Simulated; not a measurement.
# ThGe: LDA, GGA and meta-GGA on one cell, part 2 of 2

How much do pressure and electronic structure of ThGe hang on the functional? The cell is held and solved under LDA, PBEsol, r²SCAN. Some runs scale the volume too.

Several functionals; a database cell (COD). The steps go on from the part before.

## (7) PBEsol, PAW, volume × 1.04

input.yaml

```yaml
crystal:
  lattice:
    - [0.0, 3.0627808778, 3.0627808778]
    - [3.0627808778, 0.0, 3.0627808778]
    - [3.0627808778, 3.0627808778, 0.0]
  atoms:
    - { symbol: Th, position: [0.5, 0.5, 0.5] }
    - { symbol: Ge, position: [0.0, 0.0, 0.0] }
kpoints:
  mp_grid: { grid: [10, 10, 10] }
scf:
  occupations: { method: fermi_dirac, width: 0.08 }
hamiltonian:
  xc: pbesol
  pseudopotentials: { kind: paw }
output:
  forces: true
  stress: true
  eigenvalues: true
  efg: { contact_densities: true }
```

Output, shortened:

```text
Th: output.efg is read without spin–orbit coupling, which moves field gradients at and beside such atoms by some per cent and up to a factor of two; PAW files take it under magnetization.noncollinear and magnetization.spin_orbit
[...]
Pseudopotentials: kind: paw
Pseudopotential: Th, paw, valence charge 12, recommended cutoff 420 eV (normal)
Pseudopotential: Ge, paw, valence charge 14, recommended cutoff 420 eV (normal)
Functional definition: PBEsol
[...]
Crystal: 2 atoms, lattice volume = 57.462 Å³
Basis set: ecut = 420 eV, 1139 PW (Γ), exchange–correlation on 60×60×60 points (8 copies of the dense FFT grid, shifted against one another)
Bands: 17, of which v1, the nominal top of the filled ones, is band 13 counted from 1 (12 counted from 0)
Symmetry: 48 space group operations
Space group: Fm-3m (ITA 225), of the structure as read, at distance tolerance 3.9e-5 Å
k-points: 47 of 1000
[...]
  atom   1  Th     0.00000000    -0.00000000    -0.00000000
  atom   2  Ge     0.00000000    -0.00000000     0.00000000
[...]
--- Stress (GPa, compression-positive) ---
       -4.631302       0.000000       0.000000
        0.000000      -4.631302       0.000000
       -0.000000      -0.000000      -4.631302
  P = ⅓ Tr σ = -4.6313 GPa (-46.313 kbar)
--- PAW observables at the nuclei: V_zz in 10²¹ V/m², potentials from the cell's mean, atoms counted from 1 ---
  atom   1  Th V_zz =    +0.000000   η = 0.0000   by run symmetry: forbidden
            electrostatic potential = -20416.179432 V   contact ρ = 31035323.565410 e/Å³
  atom   2  Ge V_zz =    -0.000000   η = 0.0000   by run symmetry: forbidden
            electrostatic potential = -4327.972961 V   contact ρ = 209852.537377 e/Å³
--- Band table (eV; the first three rows and the last of 47) ---
  k-point 0: bands = ["-28.1613", "-11.8216", "-11.8216", "-11.7940", "-11.7940", "-11.7940", "-5.7892", "-5.7892", "-5.7892", "2.6862", "11.5721", "11.5721", "11.5721", "12.3534", "12.3534", "12.3535", "12.9622"]
[...]
```

Wall time 6.8 s (1 thread, shared host).

In short: pressure -4.63 GPa; no gap.

## (8) r²SCAN, LAPW

input.yaml

```yaml
crystal:
  lattice:
    - [0.0, 3.023, 3.023]
    - [3.023, 0.0, 3.023]
    - [3.023, 3.023, 0.0]
  atoms:
    - { symbol: Th, position: [0.5, 0.5, 0.5] }
    - { symbol: Ge, position: [0.0, 0.0, 0.0] }
kpoints:
  mp_grid: { grid: [10, 10, 10] }
  band_path:
    path:
      - [0.0, 0.0, 0.0]
      - [0.5, 0.0, 0.5]
      - [0.625, 0.25, 0.625]
      - [0.375, 0.375, 0.75]
      - [0.0, 0.0, 0.0]
      - [0.5, 0.5, 0.5]
      - [0.5, 0.25, 0.75]
      - [0.5, 0.0, 0.5]
    npoints: 5
scf:
  occupations: { method: fermi_dirac, width: 0.08 }
hamiltonian:
  xc: r2scan
  pseudopotentials: { kind: all_electron, lapw: { basis_error: 0.001 } }
output:
  forces: true
  stress: true
  eigenvalues: true
```

Output, shortened:

```text
LAPW: plane waves up to 7.021 Å⁻¹, error target 1.0e-3 eV per atom; small_component_spin mean_spin; Ge in spheres of 1.495 Å, 22 of its electrons in bands, Dirac shells []; Th in spheres of 1.528 Å, 30 of its electrons in bands, Dirac shells []
[...]
[... 3 set-up lines as earlier in the session ...]
Functional definition: r2SCAN
[...]
Crystal: 2 atoms, lattice volume = 55.252 Å³
Basis set: ecut = 187.80041902063337 eV, 331 PW (Γ), exchange–correlation at level 3
Bands: 32, of which v1, the nominal top of the filled ones, is band 26 counted from 1 (25 counted from 0)
[... 2 set-up lines as earlier in the session ...]
k-points: 47 of 1000
[...]
the basis was enlarged: its passes take 1.2 MiB over the memory plan, 1 of 1 planned eigensolver slots
[...]
SCF iter  11: F=-776518.173134 eV  HF=-776518.173134 eV  |F-HF|=2.56e-9  |Δ(HF+E_count)|=   4.32e-8  Δρ=2.66e-6  dr2=5.29e-9  dr2_τ=1.79e-8  ethr=8.27e-11  ⟨swp⟩=3.3  Hψ=4777  notcnv=0
[...]
NSCF: frozen V_eff on 36 k-points
SCF converged after 11 iterations
Free energy (F): -776518.173134 eV
[...]
E sigma→0 (E₀):  -776518.166560 eV
Entropy (-TS):   -0.013149 eV (-6.575 meV/atom)
Fermi energy:    15.849618 eV
[...]
--- Forces (eV/Å), atoms counted from 1 ---
  atom   1  Th     0.00000000    -0.00000000     0.00000000
  atom   2  Ge    -0.00000000    -0.00000000     0.00000000
[...]
--- Stress (GPa, compression-positive) ---
        2.246376      -0.000000       0.000000
       -0.000000       2.246376       0.000000
        0.000000       0.000000       2.246376
  P = ⅓ Tr σ = 2.2464 GPa (22.464 kbar)
--- Band table (eV; the first three rows and the last of 47) ---
[...]
```

It took 28 s on 1 thread, shared host.

This run gives: pressure 2.25 GPa; no gap.

## (9) r²SCAN, PAW

Edit input.yaml of step 8 so:

```diff
@@ -25,3 +25,3 @@
   xc: r2scan
-  pseudopotentials: { kind: all_electron, lapw: { basis_error: 0.001 } }
+  pseudopotentials: { kind: paw }
 output:
@@ -30 +30,2 @@
   eigenvalues: true
+  efg: { contact_densities: true }
```

Output, shortened:

```text
Th: output.efg is read without spin–orbit coupling, which moves field gradients at and beside such atoms by some per cent and up to a factor of two; PAW files take it under magnetization.noncollinear and magnetization.spin_orbit
[...]
[... 1 set-up line as earlier in the session ...]
Pseudopotential: Th, paw, valence charge 12, recommended cutoff 500 eV (meta_gga)
Pseudopotential: Ge, paw, valence charge 14, recommended cutoff 500 eV (meta_gga)
[... 1 set-up line as earlier in the session ...]
[...]
Crystal: 2 atoms, lattice volume = 55.252 Å³
Basis set: ecut = 500 eV, 1411 PW (Γ), exchange–correlation on 128×128×128 points (64 copies of the dense FFT grid, shifted against one another)
Bands: 17, of which v1, the nominal top of the filled ones, is band 13 counted from 1 (12 counted from 0)
[... 2 set-up lines as earlier in the session ...]
[...]
  atom   1  Th     0.00000000    -0.00000000     0.00000000
  atom   2  Ge    -0.00000000     0.00000000    -0.00000000
[...]
--- Stress (GPa, compression-positive) ---
        2.195839       0.000000      -0.000000
        0.000000       2.195839       0.000000
        0.000000      -0.000000       2.195839
  P = ⅓ Tr σ = 2.1958 GPa (21.958 kbar)
--- PAW observables at the nuclei: V_zz in 10²¹ V/m², potentials from the cell's mean, atoms counted from 1 ---
  atom   1  Th V_zz =    +0.000000   η = 0.0000   by run symmetry: forbidden
            electrostatic potential = -20416.333385 V   contact ρ = 31061928.736503 e/Å³
  atom   2  Ge V_zz =    +0.000000   η = 0.0000   by run symmetry: forbidden
            electrostatic potential = -4329.742905 V   contact ρ = 210070.099679 e/Å³
--- Band table (eV; the first three rows and the last of 47) ---
  k-point 0: bands = ["-28.3937", "-11.5875", "-11.5875", "-11.5568", "-11.5568", "-11.5568", "-5.6822", "-5.6822", "-5.6822", "2.8674", "12.2648", "12.2648", "12.2648", "13.2972", "13.2972", "13.2972", "14.0527"]
[...]
```

Wall time 22 s (1 thread, shared host).

Read from it: pressure 2.20 GPa; no gap.

## (10) r²SCAN, LAPW, volume × 0.96

input.yaml

```yaml
crystal:
  lattice:
    - [0.0, 2.9821436403, 2.9821436403]
    - [2.9821436403, 0.0, 2.9821436403]
    - [2.9821436403, 2.9821436403, 0.0]
  atoms:
    - { symbol: Th, position: [0.5, 0.5, 0.5] }
    - { symbol: Ge, position: [0.0, 0.0, 0.0] }
kpoints:
  mp_grid: { grid: [10, 10, 10] }
scf:
  occupations: { method: fermi_dirac, width: 0.08 }
hamiltonian:
  xc: r2scan
  pseudopotentials: { kind: all_electron, lapw: { basis_error: 0.001 } }
output:
  forces: true
  stress: true
  eigenvalues: true
```

Output, shortened:

```text
LAPW: plane waves up to 7.151 Å⁻¹, error target 1.0e-3 eV per atom; small_component_spin mean_spin; Ge in spheres of 1.475 Å, 22 of its electrons in bands, Dirac shells []; Th in spheres of 1.508 Å, 30 of its electrons in bands, Dirac shells []
[...]
[... 4 set-up lines as earlier in the session ...]
[...]
Crystal: 2 atoms, lattice volume = 53.041 Å³
Basis set: ecut = 194.84989143603713 eV, 331 PW (Γ), exchange–correlation at level 3
Bands: 32, of which v1, the nominal top of the filled ones, is band 26 counted from 1 (25 counted from 0)
[... 2 set-up lines as earlier in the session ...]
k-points: 47 of 1000
[...]
the basis was enlarged: its passes take 2.8 MiB over the memory plan, 1 of 1 planned eigensolver slots
[...]
SCF iter  10: F=-776518.113013 eV  HF=-776518.113013 eV  |F-HF|=1.82e-8  |Δ(HF+E_count)|=   9.79e-7  Δρ=6.44e-6  dr2=3.98e-8  dr2_τ=3.74e-8  ethr=1.12e-9  ⟨swp⟩=3.3  Hψ=4775  notcnv=0
[...]
SCF converged after 10 iterations
Free energy (F): -776518.113013 eV
[...]
E sigma→0 (E₀):  -776518.106366 eV
Entropy (-TS):   -0.013295 eV (-6.647 meV/atom)
Fermi energy:    16.609575 eV
[...]
--- Forces (eV/Å), atoms counted from 1 ---
  atom   1  Th    -0.00000000    -0.00000000    -0.00000000
  atom   2  Ge    -0.00000000     0.00000000    -0.00000000
[...]
--- Stress (GPa, compression-positive) ---
        6.622057       0.000000       0.000000
        0.000000       6.622057      -0.000000
        0.000000      -0.000000       6.622057
  P = ⅓ Tr σ = 6.6221 GPa (66.221 kbar)
--- Band table (eV; the first three rows and the last of 47) ---
[...]
```

Wall time 22 s (1 thread, shared host).

Read from it: pressure 6.62 GPa; no gap.

## (11) r²SCAN, PAW, volume × 0.96

Edit input.yaml of step 10 so:

```diff
@@ -14,3 +14,3 @@
   xc: r2scan
-  pseudopotentials: { kind: all_electron, lapw: { basis_error: 0.001 } }
+  pseudopotentials: { kind: paw }
 output:
@@ -19 +19,2 @@
   eigenvalues: true
+  efg: { contact_densities: true }
```

Output, shortened:

```text
Th: output.efg is read without spin–orbit coupling, which moves field gradients at and beside such atoms by some per cent and up to a factor of two; PAW files take it under magnetization.noncollinear and magnetization.spin_orbit
[...]
[... 4 set-up lines as earlier in the session ...]
[...]
Crystal: 2 atoms, lattice volume = 53.041 Å³
Basis set: ecut = 500 eV, 1363 PW (Γ), exchange–correlation on 128×128×128 points (64 copies of the dense FFT grid, shifted against one another)
Bands: 17, of which v1, the nominal top of the filled ones, is band 13 counted from 1 (12 counted from 0)
[... 2 set-up lines as earlier in the session ...]
[...]
  atom   1  Th     0.00000000    -0.00000000     0.00000000
  atom   2  Ge    -0.00000000     0.00000000     0.00000000
[...]
--- Stress (GPa, compression-positive) ---
        6.566894       0.000000       0.000000
       -0.000000       6.566894      -0.000000
       -0.000000       0.000000       6.566894
  P = ⅓ Tr σ = 6.5669 GPa (65.669 kbar)
--- PAW observables at the nuclei: V_zz in 10²¹ V/m², potentials from the cell's mean, atoms counted from 1 ---
  atom   1  Th V_zz =    +0.000000   η = 0.0000   by run symmetry: forbidden
            electrostatic potential = -20417.333484 V   contact ρ = 31061937.121716 e/Å³
  atom   2  Ge V_zz =    -0.000000   η = 0.0000   by run symmetry: forbidden
            electrostatic potential = -4330.513469 V   contact ρ = 210071.032070 e/Å³
--- Band table (eV; the first three rows and the last of 47) ---
  k-point 0: bands = ["-27.6364", "-11.0089", "-11.0089", "-10.9750", "-10.9750", "-10.9750", "-4.9357", "-4.9357", "-4.9357", "3.3300", "12.8588", "12.8588", "12.8588", "13.8944", "13.8944", "13.8944", "14.7001"]
[...]
```

It took 13 s on 1 thread, shared host.

In short: pressure 6.57 GPa; no gap.

## (12) Functionals side by side

| run | pressure (GPa) | SCF cycles, all passes |
| --- | --- | --- |
| LDA, LAPW | -3.14 | 10 |
| LDA, PAW | -3.19 | 7 |
| PBEsol, LAPW | -1.42 | 10 |
| PBEsol, PAW | -1.48 | 6 |
| PBEsol, LAPW, volume × 1.04 | -4.58 | 10 |
| PBEsol, PAW, volume × 1.04 | -4.63 | 6 |
| r²SCAN, LAPW | 2.25 | 11 |
| r²SCAN, PAW | 2.20 | 8 |
| r²SCAN, LAPW, volume × 0.96 | 6.62 | 10 |
| r²SCAN, PAW, volume × 0.96 | 6.57 | 8 |

## (13) Results

This closing draws on all 2 parts.

| quantity | value |
| --- | --- |
| pressure, LDA (LAPW) | -3.14 GPa |
| pressure, PBEsol (LAPW) | -1.42 GPa |
| pressure, r²SCAN (LAPW) | 2.25 GPa |
| pressure, PBEsol, LAPW, volume × 1.04 | -4.58 GPa |
| pressure, r²SCAN, LAPW, volume × 0.96 | 6.62 GPa |

**Reading.** At the same cell the pressure rises in the order LDA (-3.1 GPa) < PBEsol (-1.4 GPa) < r²SCAN (2.2 GPa) (LAPW): the lower it is, the smaller the cell that the functional wants. A straight line through the two PBEsol volumes puts zero pressure near 27.13 Å³/atom. A straight line through the two r²SCAN volumes puts zero pressure near 28.19 Å³/atom. Over the pairs set side by side here (LDA, PBEsol, PBEsol, r²SCAN, r²SCAN), PAW stays within 0.06 GPa of LAPW. Spin-orbit coupling is left out, though the cell holds Th; in elements this heavy it can shift bands and gaps by tenths of an eV.
